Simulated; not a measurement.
# Molecular dynamics of Ag11Te8Au4, charge -1

Input:

```yaml
accuracy: low
crystal:
  lattice:
    - [-5.282683, 5.282683, 5.282683]
    - [5.282683, -5.282683, 5.282683]
    - [5.282683, 5.282683, -5.282683]
  atoms:
    - { symbol: Ag, position: [0.6081656, 0.75, 0.3581656] }
    - { symbol: Ag, position: [0.25, 0.6081656, 0.3581656] }
    - { symbol: Ag, position: [0.75, 0.8918344, 0.1418344] }
    - { symbol: Ag, position: [0.6081656, 0.3581656, 0.25] }
    - { symbol: Ag, position: [0.3581656, 0.25, 0.6081656] }
    - { symbol: Ag, position: [0.3581656, 0.6081656, 0.75] }
    - { symbol: Ag, position: [0.25, 0.1418344, 0.8918344] }
    - { symbol: Ag, position: [0.1418344, 0.8918344, 0.25] }
    - { symbol: Ag, position: [0.75, 0.3581656, 0.6081656] }
    - { symbol: Ag, position: [0.8918344, 0.25, 0.1418344] }
    - { symbol: Ag, position: [0.1418344, 0.75, 0.8918344] }
    - { symbol: Te, position: [0.5, 0.0, 0.9594653] }
    - { symbol: Te, position: [0.5405347, 0.5, 0.0] }
    - { symbol: Te, position: [0.9594653, 0.9594653, 0.9594653] }
    - { symbol: Te, position: [0.0, 0.5405347, 0.5] }
    - { symbol: Te, position: [0.5, 0.0, 0.5405347] }
    - { symbol: Te, position: [0.9594653, 0.5, 0.0] }
    - { symbol: Te, position: [0.0, 0.9594653, 0.5] }
    - { symbol: Te, position: [0.5405347, 0.5405347, 0.5405347] }
    - { symbol: Au, position: [0.25, 0.25, 0.25] }
    - { symbol: Au, position: [0.0, 0.25, 0.5] }
    - { symbol: Au, position: [0.25, 0.5, 0.0] }
    - { symbol: Au, position: [0.5, 0.0, 0.25] }
total_charge: -1
basis:
  ecutwfc: 420.0
kpoints:
  mp_grid: { grid: [1, 1, 1] }
hamiltonian:
  xc: pbesol
scf:
  occupations: { method: fermi_dirac, width: 0.05 }
  lower_state_search: "off"
md:
  timestep: 3
  n_steps: 360
  ensemble: nve
  temperature: 1400.0
  initial_velocities: maxwell_boltzmann
  seed: 878241
```

Run as:

```bash
$ dft run input.yaml --threads 2 --pin off --max-ram 5120MiB --backend cpu --events-out ev --progress --plain --runs-dir out
```

It starts from an unrelaxed structure (largest force component 0.93 eV/Å).

Output, in part (step lines):

```
md step     0: t =     0.00 fs  T =  1400.0 K  F+E_penalty+E_count = -189963.07388574 eV  E_kin = 3.981208 eV  conserved = -189959.09267778 eV  (12 SCF iters)
md step     1: t =     3.00 fs  T =  1394.6 K  F+E_penalty+E_count = -189963.05841967 eV  E_kin = 3.965744 eV  conserved = -189959.09267548 eV  (9 SCF iters)
md step     2: t =     6.00 fs  T =  1386.1 K  F+E_penalty+E_count = -189963.03422345 eV  E_kin = 3.941561 eV  conserved = -189959.09266295 eV  (9 SCF iters)
md step     3: t =     9.00 fs  T =  1374.6 K  F+E_penalty+E_count = -189963.00154634 eV  E_kin = 3.908909 eV  conserved = -189959.09263747 eV  (9 SCF iters)
md step     4: t =    12.00 fs  T =  1360.3 K  F+E_penalty+E_count = -189962.96085993 eV  E_kin = 3.868264 eV  conserved = -189959.09259620 eV  (9 SCF iters)
md step     5: t =    15.00 fs  T =  1343.4 K  F+E_penalty+E_count = -189962.91290012 eV  E_kin = 3.820363 eV  conserved = -189959.09253670 eV  (4 SCF iters)
md step     6: t =    18.00 fs  T =  1324.4 K  F+E_penalty+E_count = -189962.85870285 eV  E_kin = 3.766245 eV  conserved = -189959.09245754 eV  (4 SCF iters)
md step     7: t =    21.00 fs  T =  1303.7 K  F+E_penalty+E_count = -189962.79962578 eV  E_kin = 3.707267 eV  conserved = -189959.09235847 eV  (4 SCF iters)
[... lines left out ...]
md step   360: t =  1080.00 fs  T =  2940.7 K  F+E_penalty+E_count = -189967.45687381 eV  E_kin = 8.362570 eV  conserved = -189959.09430352 eV  (8 SCF iters)
```

The steps, from the saved trajectory:

| time (fs) | T (K) | potential energy less start (eV) | conserved less start (meV/atom) |
| --- | --- | --- | --- |
| 0 | 1400 | 0.000 | 0.00 |
| 36 | 1198 | 0.575 | 0.04 |
| 72 | 1244 | 0.443 | 0.02 |
| 108 | 1516 | -0.330 | -0.01 |
| 144 | 1700 | -0.854 | 0.01 |
| 180 | 2008 | -1.731 | -0.03 |
| 216 | 1967 | -1.612 | -0.01 |
| 252 | 1947 | -1.556 | -0.01 |
| 288 | 2207 | -2.296 | -0.04 |
| 324 | 2101 | -1.994 | 0.02 |
| 360 | 2297 | -2.552 | -0.05 |
| 396 | 2086 | -1.954 | -0.12 |
| 432 | 1933 | -1.518 | -0.08 |
| 468 | 2292 | -2.537 | 0.00 |
| 504 | 2453 | -2.997 | -0.12 |
| 540 | 1740 | -0.967 | 0.07 |
| 576 | 2215 | -2.322 | -0.16 |
| 612 | 2192 | -2.252 | -0.01 |
| 648 | 2326 | -2.634 | -0.07 |
| 684 | 2092 | -1.967 | 0.01 |
| 720 | 2279 | -2.502 | -0.05 |
| 756 | 2507 | -3.149 | -0.02 |
| 792 | 2484 | -3.084 | -0.04 |
| 828 | 2660 | -3.586 | -0.09 |
| 864 | 2594 | -3.397 | -0.03 |
| 900 | 2282 | -2.507 | 0.02 |
| 936 | 2567 | -3.321 | -0.11 |
| 972 | 2346 | -2.690 | -0.01 |
| 1008 | 2190 | -2.247 | -0.01 |
| 1044 | 2520 | -3.187 | -0.05 |
| 1080 | 2941 | -4.383 | -0.07 |

All steps were run. The conserved energy stayed within 0.17 meV per atom of its start (net change -0.071 meV per atom), so the integration is sound. The kinetic energy rose, since the run started high on the potential surface and went downhill. A run of 1.1 ps of so small a system gives no equilibrium averages. Limits of this set-up: coarse k mesh, a small cell, in which the defect meets its images, a typed lattice constant that wasn't relaxed here, low accuracy level, charged cell in a uniform background, uncorrected.

Mean squared displacements from the first frame to the last, about the centre of mass: Ag 6.65 Å², Te 7.76 Å², Au 4.34 Å².

Last frame:

```xyz
23
Lattice="-5.2827 5.2827 5.2827 5.2827 -5.2827 5.2827 5.2827 5.2827 -5.2827" Properties=species:S:1:pos:R:3
Ag 1.049 0.856 4.549
Ag 5.213 3.980 0.752
Ag -0.933 -0.678 8.893
Ag -0.131 2.384 2.634
Ag 3.031 5.718 0.981
Ag 4.752 4.274 -2.184
Ag 4.177 2.572 -4.511
Ag 5.306 -3.990 5.137
Ag 1.008 4.789 2.404
Ag -0.375 4.483 6.239
Ag 7.843 0.648 -0.336
Te 0.242 7.210 -3.091
Te -0.228 1.925 7.193
Te 6.580 4.080 5.285
Te 7.181 -1.913 -0.316
Te -2.579 3.561 0.932
Te -1.399 5.521 9.373
Te 6.915 -0.124 3.817
Te 2.637 2.589 0.160
Au 1.954 0.219 1.982
Au 5.033 1.304 -1.538
Au 1.718 -2.760 2.295
Au -1.854 4.715 4.192
```

Time of the run: 15 min on 2 threads of Intel(R) Xeon(R) Platinum 8488C (Sapphire Rapids) (shared host), peak memory 0.95 GiB.
